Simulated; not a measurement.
**HfO+ (octet): trial inputs and their diagnosis**

2 inputs are run for HfO+ (octet) as typed; the log has to tell whether the result can be used and what must change.

Computed with an electronic-structure code, Gaussian basis. Level: the settings change from run to run.

13 further runs of the same task are left out: 6 for a known fault of the program, 4 that didn't finish, 3 set aside as unsound or not needed. Runs told in other sessions of the task aren't counted.

## Step 1: The system

The geometry is a PBE0/def2-TZVP stationary point (not a proven minimum) of the parent state, kept for this charge and spin. No spin-orbit coupling is included. Elements past krypton take def2 core potentials.

2 atoms, charge 1, spin multiplicity 8.

Atoms are counted from 1 here; the program's logs count them from 0.

Bond lengths: Hf1–O2 2.580 Å.

## Step 2: Input 1

in.yaml reads:

```yaml
crystal:
  periodic: [false, false, false]
  atoms:
    - {symbol: Hf, position_ang: [0.000000, 0.000000, 0.000000]}
    - {symbol: O, position_ang: [0.000000, 0.000000, 2.580200]}
basis:
  gaussian: {orbitals: def2-SVP}
total_charge: 1
magnetization: {spin_polarized: false, initial_magnetization: 7}
correlation: {method: fic_mrcisd_q, electrons: outside_noble_gas, active_space: {window: {electrons: 9, orbitals: 9}, places: [1, 2]}}
```

The run is started by

```bash
$ dft run in.yaml --threads 1 --pin off --events-out ev --progress --plain --max-ram 2393MiB
```

Output:

```text
Error: invalid value for `correlation.active_space`: name one of window, places and ras
```

Wall time 0.03 s (1 thread of Arm Neoverse V2, shared host).

What is wrong: The run was refused. The active space is defined twice. Fix: keep one definition.

## Step 3: Input 2

in.yaml reads:

```yaml
crystal:
  periodic: [false, false, false]
  atoms:
    - {symbol: Hf, position_ang: [0.000000, 0.000000, 0.000000]}
    - {symbol: O, position_ang: [0.000000, 0.000000, 2.580200]}
basis:
  gaussian: {orbitals: def2-SVP}
total_charge: 1
magnetization: {spin_polarized: false, initial_magnetization: 7}
correlation: {active_space: {ras: {orbitals: [5, 7, 33], electrons: 18, max_holes: 2, max_particles: 2}, fixed_orbitals: true}}
output: {forces: true}
```

Same command.

Output:

```text
Functional definition: HF
  name "HF"
  cite "Fock, Z. Phys. 61, 126 (1930) doi:10.1007/BF01340294"
  parent pbe
  exchange = exact_x
  correlation = 0
450 factors; integrals over basis functions are off by at most 5.8e-4 eV
mean field evaluation 1: about -3306.0135 eV, gradient 2.0e1 eV
mean field evaluation 2: about -3306.1255 eV, gradient 2.0e1 eV
mean field evaluation 4: about -3307.8839 eV, gradient 1.8e0 eV
mean field evaluation 8: about -3307.9226 eV, gradient 1.5e-1 eV
mean field evaluation 16: about -3304.4422 eV, gradient 1.4e1 eV
mean field evaluation 32: about -3306.7175 eV, gradient 8.6e0 eV
mean field evaluation 64: about -3307.5515 eV, gradient 4.8e-1 eV
mean field evaluation 96: about -3307.4187 eV, gradient 3.7e-1 eV
mean field evaluation 128: about -3306.8876 eV, gradient 7.0e-1 eV
mean field evaluation 160: about -3307.8249 eV, gradient 9.9e-1 eV
mean field evaluation 192: about -3306.7642 eV, gradient 1.8e0 eV
mean field evaluation 224: about -3307.3274 eV, gradient 3.3e-2 eV
mean field evaluation 256: about -3306.7906 eV, gradient 3.2e-4 eV
mean field evaluation 288: about -3307.5169 eV, gradient 2.9e-2 eV
mean field -3307.92326704 eV, -121.5639378729 hartree, gradient 3.7e-6 eV, S^2 15.750000; 23 other end points of the search recorded, 0 dependent functions left out
reference -3307.92326704 eV, -121.5639378729 hartree; 13, 6 occupied and 33, 40 virtual orbitals, 450 factors
Error: 18 electrons in 45 orbitals form no window around the highest filled level of the reference
```

Wall time 2 s (1 thread of Arm Neoverse V2, shared host).

What is wrong: The run stopped with an error. The electron count of the restricted space is wrong. Cure: count the correlated electrons again.

## Step 4: How the runs ended

| input | level | ended | cause | time |
| --- | --- | --- | --- | --- |
| 1 | MRCISD+Q(9,9)/def2-SVP | refused | the active space is defined twice | 0.03 s |
| 2 | CISD/def2-SVP | stopped by an error | the electron count of the restricted space is wrong | 2 s |

1 refused, 1 stopped by an error.
